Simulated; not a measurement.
# C6H5BF6O3: one molecule under many settings

How do the results and run time of C6H5BF6O3 respond when the settings are drawn wide?

Program: an electronic-structure code, Gaussian basis. Level of theory: the settings change from run to run. These are calculated values, not measurements.

### Step 1. The geometry

An earlier PBE0-D4 in a triple-zeta def2 set relaxation fixed the geometry.

21 atoms, charge 0, spin multiplicity 1.

Atoms are counted from 1 here; the program's logs count them from 0.

Bond lengths: C1–B2 1.579 Å, C1–H17 1.094 Å, C1–H18 1.093 Å, C1–H19 1.093 Å, B2–O3 1.383 Å, B2–O4 1.589 Å, B2–O16 1.589 Å, O3–H20 0.959 Å, O4–C5 1.258 Å, C5–C6 1.531 Å, C5–C10 1.386 Å, C6–F7 1.330 Å, C6–F8 1.331 Å, C6–F9 1.326 Å, C10–C11 1.386 Å, C10–H21 1.076 Å, C11–C12 1.531 Å, C11–O16 1.258 Å and more. Angles: B2–C1–H17 113.4°, B2–C1–H18 110.2°, B2–C1–H19 110.2°, H17–C1–H18 107.7°, H17–C1–H19 107.7°, H18–C1–H19 107.5°, C1–B2–O3 116.9°, C1–B2–O4 108.9°, C1–B2–O16 109.0°, O3–B2–O4 109.5°, O3–B2–O16 109.5°, O4–B2–O16 102.0°, B2–O3–H20 114.6°, B2–O4–C5 122.1°, O4–C5–C6 114.1°, O4–C5–C10 125.0°, C6–C5–C10 120.9°, C5–C6–F7 109.7° and more.

### Step 2. RPA/def2-TZVP

This run has density fitting with def2-universal-jkfit.

in.yaml

```yaml
crystal:
  periodic: [false, false, false]
  atoms:
    - {symbol: C, position_ang: [-0.136091, -0.695578, 2.376258]}
    - {symbol: B, position_ang: [0.862177, 0.015766, 1.380439]}
    - {symbol: O, position_ang: [2.080501, 0.418026, 1.897982]}
    - {symbol: O, position_ang: [0.130060, 1.260145, 0.717170]}
    - {symbol: C, position_ang: [-0.588488, 1.143973, -0.309283]}
    - {symbol: C, position_ang: [-1.379642, 2.405745, -0.663287]}
    - {symbol: F, position_ang: [-0.540901, 3.384411, -0.992587]}
    - {symbol: F, position_ang: [-2.197985, 2.191598, -1.691261]}
    - {symbol: F, position_ang: [-2.105356, 2.800105, 0.374615]}
    - {symbol: C, position_ang: [-0.636250, 0.023109, -1.123547]}
    - {symbol: C, position_ang: [0.334220, -0.933152, -0.867585]}
    - {symbol: C, position_ang: [0.605586, -2.062671, -1.864531]}
    - {symbol: F, position_ang: [0.574924, -3.237071, -1.248625]}
    - {symbol: F, position_ang: [1.807254, -1.900232, -2.411556]}
    - {symbol: F, position_ang: [-0.300494, -2.075781, -2.839786]}
    - {symbol: O, position_ang: [1.104011, -0.931512, 0.127754]}
    - {symbol: H, position_ang: [-1.080607, -0.989517, 1.907916]}
    - {symbol: H, position_ang: [0.323216, -1.596180, 2.791773]}
    - {symbol: H, position_ang: [-0.372030, -0.032143, 3.212257]}
    - {symbol: H, position_ang: [2.660403, 0.846147, 1.265823]}
    - {symbol: H, position_ang: [-1.269208, -0.024391, -1.992838]}
basis:
  gaussian: {orbitals: def2-TZVP, fitting: {mean_field: def2-universal-jkfit}}
hamiltonian: {xc: {name: PBE0}}
correlation: {method: rpa}
```

On the command line:

```console
$ dft run in.yaml --threads 11 --pin off --events-out ev --progress --plain --max-ram 110592MiB --backend cuda --devices 0, --max-vram 75GiB
```

Standard output:

```text
Functional definition: PBE0
  name "PBE0"
  cite "Adamo & Barone, J. Chem. Phys. 110, 6158 (1999) doi:10.1063/1.478522"
  cite "Perdew, Burke & Ernzerhof, Phys. Rev. Lett. 77, 3865 (1996) doi:10.1103/PhysRevLett.77.3865"
  parent pbe
  parameter a = 0.25
  parameter kappa = 0.804
  parameter beta = 0.06672455060314922
  exchange = (1 - a)*pbe_x(kappa = kappa, mu = beta*pi^2/3) + a*exact_x
  correlation = pbe_c(beta = beta)
1308 factors; integrals over basis functions are off by at most 1.6e0 eV
mean field evaluation 1: about -29391.5634 eV, gradient 9.7e1 eV
mean field evaluation 2: about -29391.5640 eV, gradient 9.7e1 eV
mean field evaluation 4: about -29406.2139 eV, gradient 2.2e1 eV
mean field evaluation 8: about -29407.1914 eV, gradient 1.8e-1 eV
mean field evaluation 16: about -29407.1918 eV, gradient 1.9e-4 eV
mean field -29407.19182714 eV, -1080.6943667370 hartree, gradient 2.9e-6 eV, S^2 0.000000; 0 other end points of the search recorded, 0 dependent functions left out
16 core orbitals not correlated: weight in the atoms' cores, before any rotation towards them, 1.000 or more for the frozen orbitals, at most 0.000 for the correlated occupied ones
reference -29292.66697079 eV, -1076.4856558939 hartree; 46, 46 occupied and 464, 464 virtual orbitals, 1308 factors
Total energy: -29414.32030784 eV, -1080.9563335708 hartree
```

It took 3 s on 1 × H100 with 11 threads of AMD EPYC 7R13, shared host; peak host memory 2 GiB.

### Step 3. r2SCANh/def2-SVP

Set apart from the defaults: charge -1, multiplicity 2, finite nuclei, D3(BJ) with three-body dispersion.

Edit in.yaml of step 2 so:

```diff
@@ -25,4 +25,5 @@
 basis:
-  gaussian: {orbitals: def2-TZVP, fitting: {mean_field: def2-universal-jkfit}}
-hamiltonian: {xc: {name: PBE0}}
-correlation: {method: rpa}
+  gaussian: {orbitals: def2-SVP, nuclear_model: gaussian}
+total_charge: -1
+magnetization: {spin_polarized: true, initial_magnetization: 1}
+hamiltonian: {xc: {name: r2SCANh}, dispersion: d3bjatm}
```

On the command line:

```console
$ dft run in.yaml --threads 11 --pin off --events-out ev --progress --plain --max-ram 110592MiB --backend cpu
```

Standard output, shortened:

```text
Functional definition: r2SCANh
  name "r2SCANh"
  cite "Bursch, Neugebauer, Ehlert & Grimme, J. Chem. Phys. 156, 134105 (2022) doi:10.1063/5.0086040"
  cite "Furness, Kaplan, Ning, Perdew & Sun, J. Phys. Chem. Lett. 11, 8208 (2020) doi:10.1021/acs.jpclett.0c02405"
  cite "Furness, Kaplan, Ning, Perdew & Sun, J. Phys. Chem. Lett. 11, 9248 (2020) doi:10.1021/acs.jpclett.0c03077"
  parent r2scan
[...]
2442 factors; integrals over basis functions are off by at most 1.3e-3 eV
[...]
mean field -29388.99886932 eV, -1080.0257878685 hartree, gradient 4.4e-5 eV, S^2 0.778974; 0 other end points of the search recorded, 0 dependent functions left out
reference -29388.99887931 eV, -1080.0257882358 hartree; 63, 62 occupied and 186, 187 virtual orbitals, 2442 factors
Total energy: -29389.17965559 eV, -1080.0324316414 hartree
```

Wall time 7 s (11 threads of AMD EPYC 7R13, shared host).

⟨S²⟩ 0.779.

### Step 4. CCSD(T)/def2-SVPD

Set apart from the defaults: multiplicity 3, restricted open-shell orbitals, a point charge of 2.00 e beside it.

Edit in.yaml of step 3 so:

```diff
@@ -25,5 +25,5 @@
 basis:
-  gaussian: {orbitals: def2-SVP, nuclear_model: gaussian}
-total_charge: -1
-magnetization: {spin_polarized: true, initial_magnetization: 1}
-hamiltonian: {xc: {name: r2SCANh}, dispersion: d3bjatm}
+  gaussian: {orbitals: def2-SVPD, point_charges: [{charge: 2.00, position_ang: [6.591, -0.812, -0.292]}]}
+magnetization: {spin_polarized: false, initial_magnetization: 2}
+hamiltonian: {xc: {name: HF}}
+correlation: {method: ccsd_t}
```

On the command line:

```console
$ dft run in.yaml --threads 11 --pin off --events-out ev --progress --plain --max-ram 110592MiB --backend cuda --devices 0, --max-vram 75GiB
```

Standard output, shortened:

```text
Functional definition: HF
  name "HF"
  cite "Fock, Z. Phys. 61, 126 (1930) doi:10.1007/BF01340294"
  parent pbe
[...]
3797 factors; integrals over basis functions are off by at most 1.1e-3 eV
[...]
mean field -29259.13805448 eV, -1075.2534909460 hartree, gradient 2.8e-6 eV, S^2 2.000000; 2 other end points of the search recorded, 0 dependent functions left out
[...]
determinant -29259.13805448 eV, -1075.2534909460 hartree, with singles and doubles -29331.57861442 eV, -1077.9156324218 hartree
determinant -29256.65971081 eV, -1075.1624134961 hartree, with singles and doubles -29329.23296841 eV, -1077.8294315208 hartree
16 core orbitals not correlated: weight in the atoms' cores, before any rotation towards them, 1.000 or more for the frozen orbitals, at most 0.000 for the correlated occupied ones
reference -29259.13805448 eV, -1075.2534909460 hartree; 47, 45 occupied and 324, 326 virtual orbitals, 3797 factors
second order -70.84837818 eV of doubles, -0.14828729 eV of singles
cycle   1  -72.30797192 eV  change    -2.0e0 eV  update   6.7e-2
[...]
cycle  11  -72.52643352 eV  change    2.6e-5 eV  update   7.8e-5
perturbative correction -2.33794166 eV, -0.0859177713 hartree
Total energy: -29334.00242966 eV, -1078.0047059888 hartree
```

It took 3.4 min on 1 × H100 with 11 threads of AMD EPYC 7R13, shared host; peak host memory 9.6 GiB.

T1 0.022.

### Step 5. HSE06/aug-cc-pVDZ

This run has multiplicity 3, atoms shaken by 0.15 Å, D3(BJ) dispersion, the search for lower states set to off.

in.yaml

```yaml
crystal:
  periodic: [false, false, false]
  atoms:
    - {symbol: C, position_ang: [0.160884, -0.524985, 2.220650]}
    - {symbol: B, position_ang: [0.801882, -0.076050, 1.473204]}
    - {symbol: O, position_ang: [2.297727, 0.670316, 2.200019]}
    - {symbol: O, position_ang: [-0.049956, 1.713294, 0.815418]}
    - {symbol: C, position_ang: [-0.625128, 1.291378, -0.662248]}
    - {symbol: C, position_ang: [-1.467854, 2.123384, -0.572621]}
    - {symbol: F, position_ang: [-0.407070, 3.146516, -1.049983]}
    - {symbol: F, position_ang: [-2.036947, 2.257338, -1.616752]}
    - {symbol: F, position_ang: [-2.102071, 2.824741, 0.578070]}
    - {symbol: C, position_ang: [-0.685531, 0.091262, -1.206082]}
    - {symbol: C, position_ang: [0.141425, -0.899399, -0.929993]}
    - {symbol: C, position_ang: [0.608402, -2.141707, -1.822333]}
    - {symbol: F, position_ang: [0.308081, -3.205302, -1.339347]}
    - {symbol: F, position_ang: [1.574157, -1.871365, -2.380425]}
    - {symbol: F, position_ang: [-0.467780, -2.066695, -2.725472]}
    - {symbol: O, position_ang: [1.030681, -0.896342, 0.289971]}
    - {symbol: H, position_ang: [-1.070769, -1.069148, 1.946142]}
    - {symbol: H, position_ang: [0.403238, -1.346494, 2.557389]}
    - {symbol: H, position_ang: [-0.248892, -0.049897, 3.346787]}
    - {symbol: H, position_ang: [2.628034, 0.914478, 1.389836]}
    - {symbol: H, position_ang: [-1.194716, -0.244516, -2.115569]}
basis:
  gaussian: {orbitals: aug-cc-pVDZ}
magnetization: {spin_polarized: true, initial_magnetization: 2}
hamiltonian: {xc: {name: HSE06}, dispersion: d3bj}
scf: {lower_state_search: off}
```

Launched as before.

Standard output, shortened:

```text
Functional definition: HSE06
  name "HSE06"
  cite "Heyd, Scuseria & Ernzerhof, J. Chem. Phys. 118, 8207 (2003) doi:10.1063/1.1564060"
  cite "Krukau, Vydrov, Izmaylov & Scuseria, J. Chem. Phys. 125, 224106 (2006) doi:10.1063/1.2404663"
  cite "Heyd & Scuseria, J. Chem. Phys. 120, 7274 (2004) doi:10.1063/1.1668634"
  cite "Ernzerhof & Perdew, J. Chem. Phys. 109, 3313 (1998) doi:10.1063/1.476928"
  cite "Perdew, Burke & Ernzerhof, Phys. Rev. Lett. 77, 3865 (1996) doi:10.1103/PhysRevLett.77.3865"
  parent pbe
[...]
  # The whole range is PBE's own exchange, as in plane waves. The composition of these papers is wPBEh.
[...]
3521 factors; their error is unknown
347 factors; integrals over basis functions are off by at most 2.4e-7 eV
[...]
mean field -29372.65882117 eV, -1079.4253021746 hartree, gradient 3.8e-6 eV, S^2 2.032034; 0 other end points of the search recorded, 0 dependent functions left out
reference -29372.65892732 eV, -1079.4253060759 hartree; 63, 61 occupied and 350, 352 virtual orbitals, 3521 factors
Total energy: -29373.04555739 eV, -1079.4395144688 hartree
Checks for a lower state left out: stability, starts, cluster_reference, orbital_swaps, neighbouring_geometries, increment
```

It took 4.6 s on 1 × H100 with 11 threads of AMD EPYC 7R13, shared host.

⟨S²⟩ 2.032.

### Step 6. SVWN5/6-31G

This run has unrestricted orbitals, the search for lower states set to full.

in.yaml

```yaml
crystal:
  periodic: [false, false, false]
  atoms:
    - {symbol: C, position_ang: [-0.136091, -0.695578, 2.376258]}
    - {symbol: B, position_ang: [0.862177, 0.015766, 1.380439]}
    - {symbol: O, position_ang: [2.080501, 0.418026, 1.897982]}
    - {symbol: O, position_ang: [0.130060, 1.260145, 0.717170]}
    - {symbol: C, position_ang: [-0.588488, 1.143973, -0.309283]}
    - {symbol: C, position_ang: [-1.379642, 2.405745, -0.663287]}
    - {symbol: F, position_ang: [-0.540901, 3.384411, -0.992587]}
    - {symbol: F, position_ang: [-2.197985, 2.191598, -1.691261]}
    - {symbol: F, position_ang: [-2.105356, 2.800105, 0.374615]}
    - {symbol: C, position_ang: [-0.636250, 0.023109, -1.123547]}
    - {symbol: C, position_ang: [0.334220, -0.933152, -0.867585]}
    - {symbol: C, position_ang: [0.605586, -2.062671, -1.864531]}
    - {symbol: F, position_ang: [0.574924, -3.237071, -1.248625]}
    - {symbol: F, position_ang: [1.807254, -1.900232, -2.411556]}
    - {symbol: F, position_ang: [-0.300494, -2.075781, -2.839786]}
    - {symbol: O, position_ang: [1.104011, -0.931512, 0.127754]}
    - {symbol: H, position_ang: [-1.080607, -0.989517, 1.907916]}
    - {symbol: H, position_ang: [0.323216, -1.596180, 2.791773]}
    - {symbol: H, position_ang: [-0.372030, -0.032143, 3.212257]}
    - {symbol: H, position_ang: [2.660403, 0.846147, 1.265823]}
    - {symbol: H, position_ang: [-1.269208, -0.024391, -1.992838]}
basis:
  gaussian: {orbitals: 6-31G}
magnetization: {spin_polarized: true, initial_magnetization: 0}
hamiltonian: {xc: {name: SVWN5}}
scf: {lower_state_search: full}
output: {forces: true}
```

On the command line:

```console
$ dft run in.yaml --threads 11 --pin off --events-out ev --progress --plain --max-ram 110592MiB --backend cpu
```

Standard output, shortened:

```text
Functional definition: SVWN5
  name "SVWN5"
  cite "Dirac, Proc. Camb. Phil. Soc. 26, 376 (1930) doi:10.1017/S0305004100016108"
  cite "Slater, Phys. Rev. 81, 385 (1951) doi:10.1103/PhysRev.81.385"
  cite "Vosko, Wilk & Nusair, Can. J. Phys. 58, 1200 (1980) doi:10.1139/p80-159"
[...]
2213 factors; their error is unknown
[...]
mean field -29206.26574803 eV, -1073.3104695220 hartree, gradient 5.5e-5 eV, S^2 0.000000; 0 other end points of the search recorded, 0 dependent functions left out
[...]
reference -29206.26577306 eV, -1073.3104704420 hartree; 62, 62 occupied and 92, 92 virtual orbitals, 2213 factors
Total energy: -29206.26577306 eV, -1073.3104704420 hartree
Atom 0 at    -0.136091    -0.695578     2.376258 Å, force     0.399816     0.329437    -0.567242 eV/Å
Atom 1 at     0.862177     0.015766     1.380439 Å, force    -0.297506    -0.429808     1.107024 eV/Å
[...]
Atom 11 at     0.605586    -2.062671    -1.864531 Å, force    -0.503077     1.846951     1.550292 eV/Å
Atom 12 at     0.574924    -3.237071    -1.248625 Å, force    -0.025072    -1.930356     1.139611 eV/Å
Atom 13 at     1.807254    -1.900232    -2.411556 Å, force     2.039911     0.325020    -0.842024 eV/Å
Atom 14 at    -0.300494    -2.075781    -2.839786 Å, force    -1.612572     0.160917    -1.550083 eV/Å
Atom 15 at     1.104011    -0.931512     0.127754 Å, force     1.223934    -0.005660     1.486802 eV/Å
Atom 16 at    -1.080607    -0.989517     1.907916 Å, force    -0.393064    -0.116041    -0.218425 eV/Å
Atom 17 at     0.323216    -1.596180     2.791773 Å, force     0.238223    -0.331842     0.129437 eV/Å
Atom 18 at    -0.372030    -0.032143     3.212257 Å, force    -0.043494     0.302924     0.299645 eV/Å
Atom 19 at     2.660403     0.846147     1.265823 Å, force     1.008245     0.626032    -0.660303 eV/Å
Atom 20 at    -1.269208    -0.024391    -1.992838 Å, force    -0.314824    -0.032457    -0.399749 eV/Å
Dipole moment:    -0.221237     0.049502    -0.549084 e Å
```

Run time: 1.5 s. Hardware: 11 threads of AMD EPYC 7R13, shared host.

Largest force 2.514 eV/Å, dipole 2.85 D, ⟨S²⟩ 0.000.

### Step 7. BLYP/aug-cc-pVDZ

This run has atoms shaken by 0.08 Å, density fitting with def2-universal-jkfit, the search for lower states set to light.

in.yaml

```yaml
crystal:
  periodic: [false, false, false]
  atoms:
    - {symbol: C, position_ang: [-0.116540, -0.786228, 2.327384]}
    - {symbol: B, position_ang: [0.939135, 0.046421, 1.225797]}
    - {symbol: O, position_ang: [2.063927, 0.433883, 1.915562]}
    - {symbol: O, position_ang: [0.167786, 1.347417, 0.747884]}
    - {symbol: C, position_ang: [-0.445608, 1.170768, -0.239760]}
    - {symbol: C, position_ang: [-1.383226, 2.442791, -0.717547]}
    - {symbol: F, position_ang: [-0.366488, 3.263820, -1.021705]}
    - {symbol: F, position_ang: [-2.300576, 2.204236, -1.629752]}
    - {symbol: F, position_ang: [-2.149564, 2.806793, 0.347542]}
    - {symbol: C, position_ang: [-0.763291, -0.018681, -1.002678]}
    - {symbol: C, position_ang: [0.427200, -0.958280, -0.634540]}
    - {symbol: C, position_ang: [0.377188, -2.115777, -1.890771]}
    - {symbol: F, position_ang: [0.539310, -3.280976, -1.273193]}
    - {symbol: F, position_ang: [1.774107, -1.976380, -2.386480]}
    - {symbol: F, position_ang: [-0.176990, -1.977075, -2.866610]}
    - {symbol: O, position_ang: [1.106785, -0.837592, 0.129575]}
    - {symbol: H, position_ang: [-1.099853, -0.961921, 1.992509]}
    - {symbol: H, position_ang: [0.245118, -1.690160, 2.974388]}
    - {symbol: H, position_ang: [-0.387468, -0.140712, 3.230246]}
    - {symbol: H, position_ang: [2.716920, 0.882127, 1.299053]}
    - {symbol: H, position_ang: [-1.242455, -0.263217, -1.923561]}
basis:
  gaussian: {orbitals: aug-cc-pVDZ, fitting: {mean_field: def2-universal-jkfit}}
hamiltonian: {xc: {name: BLYP}}
scf: {lower_state_search: light}
output: {forces: true}
```

On the command line:

```console
$ dft run in.yaml --threads 11 --pin off --events-out ev --progress --plain --max-ram 110592MiB --backend cuda --devices 0, --max-vram 75GiB
```

Standard output, shortened:

```text
Functional definition: BLYP
  name "BLYP"
  cite "Becke, Phys. Rev. A 38, 3098 (1988) doi:10.1103/PhysRevA.38.3098"
  cite "Lee, Yang & Parr, Phys. Rev. B 37, 785 (1988) doi:10.1103/PhysRevB.37.785"
[...]
1308 factors; integrals over basis functions are off by at most 2.6e-1 eV
[...]
mean field -29414.96570836 eV, -1080.9800516024 hartree, gradient 6.2e-5 eV, S^2 0.000000; 0 other end points of the search recorded, 0 dependent functions left out
[...]
reference -29414.96634583 eV, -1080.9800750290 hartree; 62, 62 occupied and 351, 351 virtual orbitals, 1308 factors
Total energy: -29414.96634583 eV, -1080.9800750290 hartree
Atom 0 at    -0.116540    -0.786228     2.327384 Å, force     1.778569     0.844898     2.220273 eV/Å
Atom 1 at     0.939135     0.046421     1.225797 Å, force    -1.887954     0.397154     6.546967 eV/Å
[...]
Atom 11 at     0.377188    -2.115777    -1.890771 Å, force    12.758839     0.879557    12.856679 eV/Å
Atom 12 at     0.539310    -3.280976    -1.273193 Å, force    -1.808891    -2.751099     0.384531 eV/Å
Atom 13 at     1.774107    -1.976380    -2.386480 Å, force     1.212184     0.612077     0.132844 eV/Å
Atom 14 at    -0.176990    -1.977075    -2.866610 Å, force    -9.796595     0.854827   -11.510480 eV/Å
Atom 15 at     1.106785    -0.837592     0.129575 Å, force    21.189834     0.902920    19.861858 eV/Å
Atom 16 at    -1.099853    -0.961921     1.992509 Å, force    -1.653543    -0.856236    -1.093095 eV/Å
Atom 17 at     0.245118    -1.690160     2.974388 Å, force    -0.089353     0.850282    -1.647784 eV/Å
Atom 18 at    -0.387468    -0.140712     3.230246 Å, force     0.612623     0.246275    -0.834555 eV/Å
Atom 19 at     2.716920     0.882127     1.299053 Å, force    -0.489284    -0.407772     0.946647 eV/Å
Atom 20 at    -1.242455    -0.263217    -1.923561 Å, force    -0.749925     0.768172    -0.525478 eV/Å
Dipole moment:    -0.246473    -0.046969    -0.587907 e Å
```

Run time: 2.2 s. Hardware: 1 × H100 with 11 threads of AMD EPYC 7R13, shared host.

Largest force 37.048 eV/Å, dipole 3.07 D.

(Part 1 of 2 ends here.)
